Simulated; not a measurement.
**Ti2Co (Fd-3m): relaxation of cell and ions in Python**

What cell does Ti2Co (Fd-3m) relax to? Aim: a relaxation of cell and ions, for Ti2Co (Fd-3m), run from a script.

All numbers are computed with an electronic-structure code through its Python package. Level of theory: DFT PBEsol, plane waves, PAW.

## (1) The structure

The structure is cubic, space group Fd-3m (No. 227). The conventional cell has a = 6.730 Å, b = 6.730 Å, c = 6.730 Å, α = 90.00°, β = 90.00°, γ = 90.00°. Ti (site symmetry -3m) is surrounded by 6 Ti at 2.38 Å. Co (site symmetry -43m) has 12 Ti at 2.79 Å and 4 Co at 2.91 Å as nearest neighbours.

No structure file is read: the coordinates are typed or built in the script.

## (2) The code

run_vcrelax.py

```python
"""Variable-cell relaxation of Ti2Co."""

import dft as az
from ase import Atoms
from ase.neighborlist import neighbor_list
import matplotlib.pyplot as plt
import numpy as np

params = {
    "filling": "fermi_dirac",
    "smearing_width": 0.15,
    "functional": "pbesol",
    "fmax": 0.005,
}

def edges_and_angles(cell):
    cell = np.asarray(cell)
    a, b, c = np.linalg.norm(cell, axis=1)
    cosines = cell[1] @ cell[2] / (b * c), cell[0] @ cell[2] / (a * c), cell[0] @ cell[1] / (a * b)
    return (a, b, c, *np.degrees(np.arccos(cosines)))

cell = (
    az.Lattice.of([0.0, 3.365, 3.365], [3.365, 0.0, 3.365], [3.365, 3.365, 0.0])
    .atom("Ti", [0.625, 0.625, 0.625])
    .atom("Ti", [0.125, 0.625, 0.625])
    .atom("Ti", [0.625, 0.625, 0.125])
    .atom("Ti", [0.625, 0.125, 0.625])
    .atom("Co", [0.0, 0.0, 0.0])
    .atom("Co", [0.25, 0.25, 0.25])
    .moments(Co=2.5)
)

# every cell quantity that the symmetry leaves free
calculation = (
    cell.calculation()
    .occupations(params["filling"], width=params["smearing_width"])
    .kpoints(8)
    .functional(params["functional"])
    .basis(34 * az.Ry)
    .spin("collinear")
    .relax(force_tolerance=params["fmax"], cell=True)
)
steps = []


def collect(event):
    if event["event"] == "relax_step":
        steps.append(event["data"])


done = calculation.session().plan().execute(on_event=collect)
r = done.report
for s in steps:
    flag = "" if s["accepted"] else "  (rejected)"
    print("step %2d  E = %.5f eV  largest force component = %.4f eV/A%s" % (s["step"], s["lagrangian_ev"], s["allowed_force_max_ev_ang"], flag))

first, last = steps[0], steps[-1]
symbols = [site.symbol for site in done.lattice.sites]
print(f"energy gained {first['lagrangian_ev'] - last['lagrangian_ev']:.4f} eV in {len(steps) - 1} steps")
for label, vectors in (("before", first["cell_ang"]), ("after", done.lattice.cell_ang)):
    print(label, "a b c (A) {:.4f} {:.4f} {:.4f}  angles {:.2f} {:.2f} {:.2f}".format(*edges_and_angles(vectors)), f" V = {abs(np.linalg.det(vectors)):.3f} A^3")
print("final stress xx yy zz (GPa, compression positive):", np.round(np.diag(r["stress_gpa"]), 3) + 0.0)

print("atom   start x y z (A)              end x y z (A)")
for symbol, a, b in zip(symbols, first["positions_ang"], last["positions_ang"]):
    print(f"{symbol:3s}", " ".join(f"{v:8.4f}" for v in a), "  ", " ".join(f"{v:8.4f}" for v in b))

change = np.array(last["positions_ang"]) @ np.linalg.inv(last["cell_ang"]) - np.array(first["positions_ang"]) @ np.linalg.inv(first["cell_ang"])
moved = np.linalg.norm(change @ np.array(last["cell_ang"]), axis=1)
print("displacement within the cell, strain taken out (A):", " ".join(f"{s}:{d:.3f}" for s, d in zip(symbols, moved)))

final = Atoms(symbols, positions=last["positions_ang"], cell=done.lattice.cell_ang, pbc=True)
i, j, d = neighbor_list("ijd", final, 4.5)
print("neighbours within 1.2 times the shortest distance of each atom (A)")
for atom in range(len(final)):
    near = [m for m in np.argsort(d) if i[m] == atom]
    shell = [m for m in near if d[m] < 1.2 * d[near[0]]]
    print(f"{symbols[atom]}{atom} ({len(shell)}):", ", ".join(f"{symbols[j[m]]} {d[m]:.3f}" for m in shell))

fig, (top, bottom) = plt.subplots(2, 1, sharex=True, figsize=(4.5, 4))
top.plot([s["lagrangian_ev"] - last["lagrangian_ev"] for s in steps], "o-")
top.set_ylabel("E - E(final) (eV)")
bottom.semilogy([max(s["allowed_force_max_ev_ang"], 1e-6) for s in steps], "s-")
bottom.set(xlabel="step", ylabel="largest force (eV/A)")
fig.tight_layout()
fig.savefig("relax.png", dpi=100)

print("%-22s %14.5f eV" % ("F = E - TS", r["free_energy_ev"]))
print("%-22s %14.5f eV" % ("E", r["internal_energy_ev"]))
print("%-22s %14.5f eV" % ("Harris-Foulkes", r["harris_foulkes_ev"]))
print("%-22s %14.5f eV" % ("Fermi level", r["fermi_energy_ev"]))
```

## (3) The run

On the command line:

```console
> python run_vcrelax.py
```

**Question.** What results will this script give? Wanted: free energy; moment, net / absolute; moves of the relaxation; energy gained; last largest force component; relaxed conventional cell; space group at the end.

**Answer**, as computed:

```
                                         quantity                                                                      value
                                      free energy                                        -20079.3342 eV (-3346.5557 eV/atom)
                           moment, net / absolute                                                   -1.40 / 2.32 μB per cell
                          moves of the relaxation                                                                          4
energy gained (ahead of the last change of basis)                                                              69.7 meV/atom
                     last largest force component                                                                0.0000 eV/Å
                        relaxed conventional cell  a = 6.989 Å, b = 6.989 Å, c = 6.989 Å, α = 90.00°, β = 90.00°, γ = 90.00°
                           space group at the end                                                                      Fd-3m
```

In words: Against the measured lattice constant a of Ti2Co, 11.2865 Å (“Group-9 Transition Metal Suboxides Adopting the Filled-Ti2Ni Structure: A Class of Superconductors Exhibiting Exceptionally High Upper Critical Fields”, 2021, arxiv:2111.12452), the calculated 6.989 Å is off by -38.1 %. So large a difference can come from the functional (as between layers that it hardly binds), but also from another choice of axes, another phase or a misread value. That is the cell relaxed with PBEsol, without thermal expansion or zero-point motion. The volume grew by 12.0 % over 4 moves, and the space group stayed Fd-3m. Notes:
- The SCF didn't keep the moments it started from (some shrank, vanished or turned); what is printed is the state reached.
- Forces vanish by symmetry, so the ions can't move, and the end may be a saddle.
- For a metal this k-point mesh is coarse: on a finer one energies can move by several to tens of meV an atom and pressures by half a GPa or more, differences at one mesh by less.
- The zero of the levels is a convention of the potentials, so an absolute Fermi energy is no work function.
- Energies along a relaxation are free energies. Rows at an unchanged volume are solved on a plane-wave basis chosen afresh for that cell, so the energy jumps there and such rows are no steps of the walk.
- The smearing is wide enough that free energy and stress hold a thermal part of the electrons.
- Edges and angles that the script prints are those of the cell as typed, here a primitive one. The starting moments were not kept in at least one run, so it stands on a weaker or other magnetic state than the one typed.

**Sources of the measured values.**

“Group-9 Transition Metal Suboxides Adopting the Filled-Ti2Ni Structure: A Class of Superconductors Exhibiting Exceptionally High Upper Critical Fields”, 2021, arxiv:2111.12452 reports, for a bulk crystal of Ti2Co: lattice constant a 11.2865 ± 0.0005 Å.

Cost: 3 timed runs behind this (inputs of 6 atoms) took 3.5 to 3.6 min of wall time each, on one thread of Arm Neoverse V1. Launch command of the longest: `dft run input.yaml --threads 1 --pin off --max-ram 3072MiB --backend cpu --events-out ev --progress --plain --runs-dir out`. The hosts were shared, so the times are rough. The program was a development build.
